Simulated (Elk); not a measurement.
# In3Cu (Pm-3m) in Elk: notebook

One crystal, In3Cu, is run at these levels: PBEsol, LDA, PBE; tasks: band structure.

Everything below comes from runs of Elk 11.2.3 (patched build). Logs are shortened: lines on timing, memory, paths and dates and some standing lists are left out, and cuts for length are marked.

## Step 1: The crystal as given

Symmetry: Pm-3m, No. 221, cubic system. Conventional cell: a = 4.483 Å, b = 4.483 Å, c = 4.483 Å, α = 90.00°, β = 90.00°, γ = 90.00°. In (site symmetry 4/mmm) has 8 In at 3.17 Å and 4 Cu at 3.17 Å as nearest neighbours. Cu (site symmetry m-3m) is surrounded by 12 In at 3.17 Å.

The cell comes from a database or a generator and needn't be the stable form of this composition.

## Step 2: Band structure, PBEsol

File elk.in:

```
tasks
  0
  21

xctype
  22

rgkmax
  8.0

gmaxvr
  14.0

lmaxapw
  9

lmaxo
  8

nrmtscf
  1.5

nempty
  8

epspot
  1e-06

epsengy
  1e-05

maxscl
  120

stype
  3

swidth
  0.001837466

tforce
  .true.

plot1d
  6 80
  0.0 0.0 0.0
  0.0 0.5 0.0
  0.5 0.5 0.0
  0.0 0.0 0.0
  0.5 0.5 0.5
  0.0 0.5 0.0

sppath
  './'

avec
  8.47120191051 0.00000000000 0.00000000000
  0.00000000000 8.47120191051 0.00000000000
  0.00000000000 0.00000000000 8.47120191051

atoms
  2
  'In.in'
  3
  0.5000000000 0.5000000000 0.0000000000   0.000 0.000 0.000
  0.5000000000 0.0000000000 0.5000000000   0.000 0.000 0.000
  0.0000000000 0.5000000000 0.5000000000   0.000 0.000 0.000
  'Cu.in'
  1
  0.0000000000 0.0000000000 0.0000000000   0.000 0.000 0.000

ngridk
  6 6 6
```

File In.in:

```
 'In'                                       : spsymb
 'indium'                                   : spname
  -49.0000                                  : spzn
   209300.4102                              : spmass
  0.285714E-06    2.6000    54.7600    600    : rminsp, rmt, rmaxsp, nrmt
  16                                        : nstsp
   1   0   1   2.00000  T                   : nsp, lsp, ksp, occsp, spcore
   2   0   1   2.00000  T
   2   1   1   2.00000  T
   2   1   2   4.00000  T
   3   0   1   2.00000  T
   3   1   1   2.00000  T
   3   1   2   4.00000  T
   3   2   2   4.00000  T
   3   2   3   6.00000  T
   4   0   1   2.00000  T
   4   1   1   2.00000  F
   4   1   2   4.00000  F
   4   2   2   4.00000  F
   4   2   3   6.00000  F
   5   0   1   2.00000  F
   5   1   1   1.00000  F
   1                                        : apword
    0.1500   0  F                           : apwe0, apwdm, apwve
   0                                        : nlx
   5                                        : nlorb
   0   2                                    : lorbl, lorbord
    0.1500   0  F                           : lorbe0, lorbdm, lorbve
    0.1500   1  F
   1   2                                    : lorbl, lorbord
    0.1500   0  F                           : lorbe0, lorbdm, lorbve
    0.1500   1  F
   2   2                                    : lorbl, lorbord
    0.1500   0  F                           : lorbe0, lorbdm, lorbve
    0.1500   1  F
   1   2                                    : lorbl, lorbord
    0.1500   0  F                           : lorbe0, lorbdm, lorbve
   -2.7840   0  T
   2   2                                    : lorbl, lorbord
    0.1500   0  F                           : lorbe0, lorbdm, lorbve
   -0.6687   0  T
```

File Cu.in:

```
 'Cu'                                       : spsymb
 'copper'                                   : spname
  -29.0000                                  : spzn
   115837.2717                              : spmass
  0.371391E-06    2.4000    42.9740    500    : rminsp, rmt, rmaxsp, nrmt
  10                                        : nstsp
   1   0   1   2.00000  T                   : nsp, lsp, ksp, occsp, spcore
   2   0   1   2.00000  T
   2   1   1   2.00000  T
   2   1   2   4.00000  T
   3   0   1   2.00000  T
   3   1   1   2.00000  F
   3   1   2   4.00000  F
   3   2   2   4.00000  F
   3   2   3   6.00000  F
   4   0   1   1.00000  F
   1                                        : apword
    0.1500   0  F                           : apwe0, apwdm, apwve
   0                                        : nlx
   5                                        : nlorb
   0   2                                    : lorbl, lorbord
    0.1500   0  F                           : lorbe0, lorbdm, lorbve
    0.1500   1  F
   1   2                                    : lorbl, lorbord
    0.1500   0  F                           : lorbe0, lorbdm, lorbve
    0.1500   1  F
   2   2                                    : lorbl, lorbord
    0.1500   0  F                           : lorbe0, lorbdm, lorbve
    0.1500   1  F
   1   2                                    : lorbl, lorbord
    0.1500   0  F                           : lorbe0, lorbdm, lorbve
   -2.6152   0  T
   2   2                                    : lorbl, lorbord
    0.1500   0  F                           : lorbe0, lorbdm, lorbve
   -0.1918   0  T
```

Potentials or basis: APW+lo.

Command:

```sh
$ OMP_NUM_THREADS=4 elk
```

INFO.OUT:

```text
┌─────────────────────────┐
│ Elk code version 11.2.3 │
└─────────────────────────┘

All units are atomic (Hartree, Bohr, etc.)

┌─────────────────────────────────────────────────┐
│ Ground-state run starting from atomic densities │
└─────────────────────────────────────────────────┘

Lattice vectors :
   8.471201911       0.000000000       0.000000000
   0.000000000       8.471201911       0.000000000
   0.000000000       0.000000000       8.471201911

Reciprocal lattice vectors :
  0.7417111968       0.000000000       0.000000000
   0.000000000      0.7417111968       0.000000000
   0.000000000       0.000000000      0.7417111968

Unit cell volume      :    607.9041381
Brillouin zone volume :   0.4080416597

Muffin-tin inner radius fraction :   0.1000000000E-01

Nuclei treated as point charges

Species : 1 (In)
 parameters loaded from : In.in
 name : indium
 nuclear charge    :   -49.00000000
 electronic charge :    49.00000000
 atomic mass :    209300.4102
 muffin-tin radius :    2.600000000
 number of radial points in muffin-tin :    897
 inner part over the whole radius :   0.9845637000E-02
 number on inner part of muffin-tin    :    645
 approximate nuclear radius :   0.8768807633E-04
 number of mesh points to nuclear radius :    335
 atomic positions (lattice), magnetic fields (Cartesian) :
  1 :   0.50000000  0.50000000  0.00000000    0.00000000  0.00000000  0.00000000
  2 :   0.50000000  0.00000000  0.50000000    0.00000000  0.00000000  0.00000000
  3 :   0.00000000  0.50000000  0.50000000    0.00000000  0.00000000  0.00000000

Species : 2 (Cu)
 parameters loaded from : Cu.in
 name : copper
 nuclear charge    :   -29.00000000
 electronic charge :    29.00000000
 atomic mass :    115837.2717
 muffin-tin radius :    2.400000000
 number of radial points in muffin-tin :    749
 inner part over the whole radius :   0.9814237455E-02
 number on inner part of muffin-tin    :    534
 approximate nuclear radius :   0.7406004541E-04
 number of mesh points to nuclear radius :    266
 atomic positions (lattice), magnetic fields (Cartesian) :
  1 :   0.00000000  0.00000000  0.00000000    0.00000000  0.00000000  0.00000000

Total number of atoms per unit cell :    4
Total muffin-tin volume :    278.7723657
 ratio of muffin-tin to unit cell volume :   0.4585794835

Spin treatment :
 spin-unpolarised

Number of Bravais lattice symmetries :   48
Number of crystal symmetries         :   48
Crystal has inversion symmetry
Real symmetric eigensolver will be used

k-point grid :      6     6     6
k-point offset :    0.000000000       0.000000000       0.000000000
k-point set is reduced with full crystal symmetry group
Total number of k-points :       20

Muffin-tin radius times maximum |G+k| :    8.000000000
 using average radius
Maximum |G+k| for APW functions       :    3.137254902
Maximum (1/2)|G+k|²                   :    4.921184160
Maximum |G| for potential and density :    14.00000000
Constant for pseudocharge density :    9
 order of it for each species :   16  16
 order of it for pair densities of each species (exact exchange by exxq0 0: 18) :   13  11
Radial integration step length :    1

G-vector grid sizes :     40    40    40
Number of G-vectors :    28257

Maximum angular momentum used for
 APW functions            :    9
 outer part of muffin-tin :    8
 inner part of muffin-tin :    2

Total nuclear charge    :   -176.0000000
Total core charge       :    102.0000000
Total valence charge    :    74.00000000
Total excess charge     :    0.000000000
Total electronic charge :    176.0000000

Effective Wigner radius, rₛ :   0.9377302820

Number of empty states         :     32
Total number of valence states :     70
Total number of core states    :    102

Third-order local-orbitals added for an l without core states : T
Total number of local-orbitals :     73

Exchange-correlation functional :     22     0     0
 PBEsol, Phys. Rev. Lett. 100, 136406 (2008)
 gradient requirement :    1
 generalised gradient approximation (GGA)

Smearing type :    3
[... 16 lines left out ...]

Energies :
 Fermi                       :     0.13096257817658
 sum of occupied eigenvalues :     -11580.560248459
 electron kinetic            :      20200.152428840
 core electron kinetic       :      19396.790409656
 Coulomb                     :     -38958.890406021
 Coulomb potential           :     -31084.593889943
 nuclear-nuclear             :     -2135.5650041751
 electron-nuclear            :     -42613.190907612
 Madelung                    :     -23416.593461049
 xc potential                :     -696.11878735504
 exchange                    :     -526.53643537555
 correlation                 :     -10.514743538247
 electron entropic           :    -0.59906049337368E-03
 total energy                :     -19295.789755155

Density of states at Fermi energy :    54.03724496
 (states/Hartree/unit cell)
[... 6 lines left out ...]
Charges :
 core                        :    102.0000000
 valence                     :    74.00000000
 interstitial                :    6.548157249
 muffin-tins (core leakage)
  species : 1 (In)
   atom 1                    :    47.38746233     (  0.1342957225E-03)
   atom 2                    :    47.38746233     (  0.1342957225E-03)
   atom 3                    :    47.38746233     (  0.1342957225E-03)
  species : 2 (Cu)
   atom 1                    :    27.28945576     (  0.1735583661E-03)
 total in muffin-tins        :    169.4518428
 total calculated charge     :    175.9993629
 total charge                :    176.0000000
 error                       :   0.6370735553E-03

┌─────────────────┐
│ Loop number : 2 │
└─────────────────┘

Energies :
 Fermi                       :     0.12961085072427
 sum of occupied eigenvalues :     -11580.639965291
 electron kinetic            :      20200.935833278
 core electron kinetic       :      19396.768068087
 Coulomb                     :     -38959.957248336
 Coulomb potential           :     -31084.004541985
 nuclear-nuclear             :     -2135.5650041751
 electron-nuclear            :     -42615.926383033
 Madelung                    :     -23417.954977343
 xc potential                :     -697.57125658398
 exchange                    :     -526.64452316161
 correlation                 :     -10.515803412529
 electron entropic           :    -0.56057870190341E-03
 total energy                :     -19296.182302211

Density of states at Fermi energy :    51.56538440
 (states/Hartree/unit cell)
[... 6 lines left out ...]
Charges :
 core                        :    102.0000000
 valence                     :    74.00000000
 interstitial                :    6.496780438
 muffin-tins (core leakage)
  species : 1 (In)
   atom 1                    :    47.37616356     (  0.1342180558E-03)
   atom 2                    :    47.37616356     (  0.1342180558E-03)
   atom 3                    :    47.37616356     (  0.1342180558E-03)
  species : 2 (Cu)
   atom 1                    :    27.37472889     (  0.1724024183E-03)
 total in muffin-tins        :    169.5032196
 total calculated charge     :    175.9993644
 total charge                :    176.0000000
 error                       :   0.6356123983E-03

RMS change in Kohn-Sham potential (target) :   0.2642407339     (  0.1000000000E-05)
Absolute change in total energy (target)   :   0.3925470557     (  0.1000000000E-04)

[... 15 loops left out; their totals and residuals stand in TOTENERGY.OUT and RMSDVS.OUT ...]

┌──────────────────┐
│ Loop number : 18 │
└──────────────────┘

Energies :
 Fermi                       :     0.21396659623315
 sum of occupied eigenvalues :     -11569.229565529
 electron kinetic            :      20214.052722704
 core electron kinetic       :      19397.181700410
 Coulomb                     :     -38971.269114836
 Coulomb potential           :     -31075.944545696
 nuclear-nuclear             :     -2135.5650041751
 electron-nuclear            :     -42646.568541140
 Madelung                    :     -23433.296841988
 xc potential                :     -707.33774253663
 exchange                    :     -527.70991936940
 correlation                 :     -10.527252895100
 electron entropic           :    -0.58048826147258E-03
 total energy                :     -19295.454144884

Density of states at Fermi energy :    57.25365592
 (states/Hartree/unit cell)
[... 6 lines left out ...]
Charges :
 core                        :    102.0000000
 valence                     :    74.00000000
 interstitial                :    6.019655871
 muffin-tins (core leakage)
  species : 1 (In)
   atom 1                    :    47.33776557     (  0.1287914705E-03)
   atom 2                    :    47.33776557     (  0.1287914705E-03)
   atom 3                    :    47.33776557     (  0.1287914705E-03)
  species : 2 (Cu)
   atom 1                    :    27.96704743     (  0.1586839550E-03)
 total in muffin-tins        :    169.9803441
 total calculated charge     :    175.9993949
 total charge                :    176.0000000
 error                       :   0.6051481062E-03

RMS change in Kohn-Sham potential (target) :   0.1799947206E-07 (  0.1000000000E-05)
Absolute change in total energy (target)   :   0.6426227628E-05 (  0.1000000000E-04)

Convergence targets achieved

┌──────────────────┐
│ Loop number : 19 │
└──────────────────┘

Energies :
 Fermi                       :     0.21396660400184
 sum of occupied eigenvalues :     -11569.229564661
 electron kinetic            :      20214.052723807
 core electron kinetic       :      19397.181701354
 Coulomb                     :     -38971.269115207
 Coulomb potential           :     -31075.944546308
 nuclear-nuclear             :     -2135.5650041751
 electron-nuclear            :     -42646.568541357
 Madelung                    :     -23433.296842053
 xc potential                :     -707.33774215991
 exchange                    :     -527.70991935823
 correlation                 :     -10.527252894360
 electron entropic           :    -0.58048826318087E-03
 total energy                :     -19295.454144141

Density of states at Fermi energy :    57.25365597
 (states/Hartree/unit cell)
[... 6 lines left out ...]
Charges :
 core                        :    102.0000000
 valence                     :    74.00000000
 interstitial                :    6.019655859
 muffin-tins (core leakage)
  species : 1 (In)
   atom 1                    :    47.33776557     (  0.1287914706E-03)
   atom 2                    :    47.33776557     (  0.1287914706E-03)
   atom 3                    :    47.33776557     (  0.1287914706E-03)
  species : 2 (Cu)
   atom 1                    :    27.96704742     (  0.1586839556E-03)
 total in muffin-tins        :    169.9803441
 total calculated charge     :    175.9993949
 total charge                :    176.0000000
 error                       :   0.6051481069E-03

┌──────────────────────────────┐
│ Self-consistent loop stopped │
└──────────────────────────────┘

Warning : core states of species 1 leak from the muffin-tin :   0.1287914706E-03

Warning : core states of species 2 leak from the muffin-tin :   0.1586839556E-03

Wrote STATE.OUT

Warning : forces can be off the total's slope at a low rgkmax or by a GGA

Forces :
 species :    1 (In)
  atom :    1
   Hellmann-Feynman          :     0.00000000    0.00000000    0.00000000
   IBS                       :    -0.00000000    0.00000000    0.00000000
   total force               :    -0.00000000    0.00000000    0.00000000
   total magnitude           :     0.00000000
  atom :    2
   Hellmann-Feynman          :     0.00000000    0.00000000    0.00000000
   IBS                       :    -0.00000000    0.00000000    0.00000000
   total force               :     0.00000000    0.00000000    0.00000000
   total magnitude           :     0.00000000
  atom :    3
   Hellmann-Feynman          :     0.00000000    0.00000000    0.00000000
   IBS                       :    -0.00000000    0.00000000    0.00000000
   total force               :     0.00000000    0.00000000    0.00000000
   total magnitude           :     0.00000000
 species :    2 (Cu)
  atom :    1
   Hellmann-Feynman          :     0.00000000    0.00000000    0.00000000
   IBS                       :    -0.00000000   -0.00000000    0.00000000
   total force               :    -0.00000000   -0.00000000    0.00000000
   total magnitude           :     0.00000000
```

It took 44 s on 4 threads of Arm Neoverse N1, shared host; peak memory 0.29 GiB.

What came out:

```
Free energy                          : -525056.0555 eV
Band gap along the path              : none (metal or under the smearing width)
Density of states at the Fermi level : 2.10 states/eV per cell
```

Levels at the corners of the path, in eV from the Fermi level:
| point | band 35 | band 36 | band 37 | band 38 | band 39 | band 40 |
| --- | --- | --- | --- | --- | --- | --- |
| Γ | -1.74 | -1.74 | -0.63 | -0.63 | 0.62 | 5.16 |
| X | -0.62 | 0.56 | 0.56 | 1.05 | 1.19 | 1.19 |
| M | -2.20 | -2.09 | 2.34 | 2.39 | 3.01 | 3.01 |
| Γ | -1.74 | -1.74 | -0.63 | -0.63 | 0.62 | 5.16 |
| R | -2.26 | -2.26 | -1.77 | -1.77 | -1.77 | -1.13 |
| X | -0.62 | 0.56 | 0.56 | 1.05 | 1.19 | 1.19 |

Caveat: spin-orbit coupling is left out, which moves the levels of the heavy elements; some core charge leaks from the spheres.

## Step 3: Band structure, LDA

Changes to elk.in since step 2:

```diff
@@ -5,3 +5,3 @@
 xctype
-  22
+  3
```

In.in is that of step 2.

Cu.in is that of step 2.

Potentials or basis: APW+lo.

Command:

```sh
$ OMP_NUM_THREADS=4 elk
```

It took 46 s on 4 threads of Arm Neoverse N1, shared host; peak memory 0.29 GiB.

Results (log left out):

- Free energy: -524818.4468 eV
- Band gap along the path: none (metal or under the smearing width)
- Density of states at the Fermi level: 2.14 states/eV per cell

Levels at the corners of the path, in eV from the Fermi level:
```tsv
point	band 33	band 34	band 35	band 36	band 37	band 38	band 39	band 40	band 41	band 42
Γ	-2.36	-1.71	-1.71	-1.71	-0.72	-0.72	0.61	5.12	5.12	5.12
X	-2.36	-2.33	-0.75	0.57	0.57	0.96	1.23	1.23	2.45	2.68
M	-2.55	-2.33	-2.24	-2.13	2.29	2.41	3.02	3.02	3.05	3.05
Γ	-2.36	-1.71	-1.71	-1.71	-0.72	-0.72	0.61	5.12	5.12	5.12
R	-2.75	-2.75	-2.30	-2.30	-1.81	-1.81	-1.81	-1.13	9.78	9.78
X	-2.36	-2.33	-0.75	0.57	0.57	0.96	1.23	1.23	2.45	2.68
```

Caveat: spin-orbit coupling is left out, which moves the levels of the heavy elements; some core charge leaks from the spheres.

(Continued in part 2 of 2.)
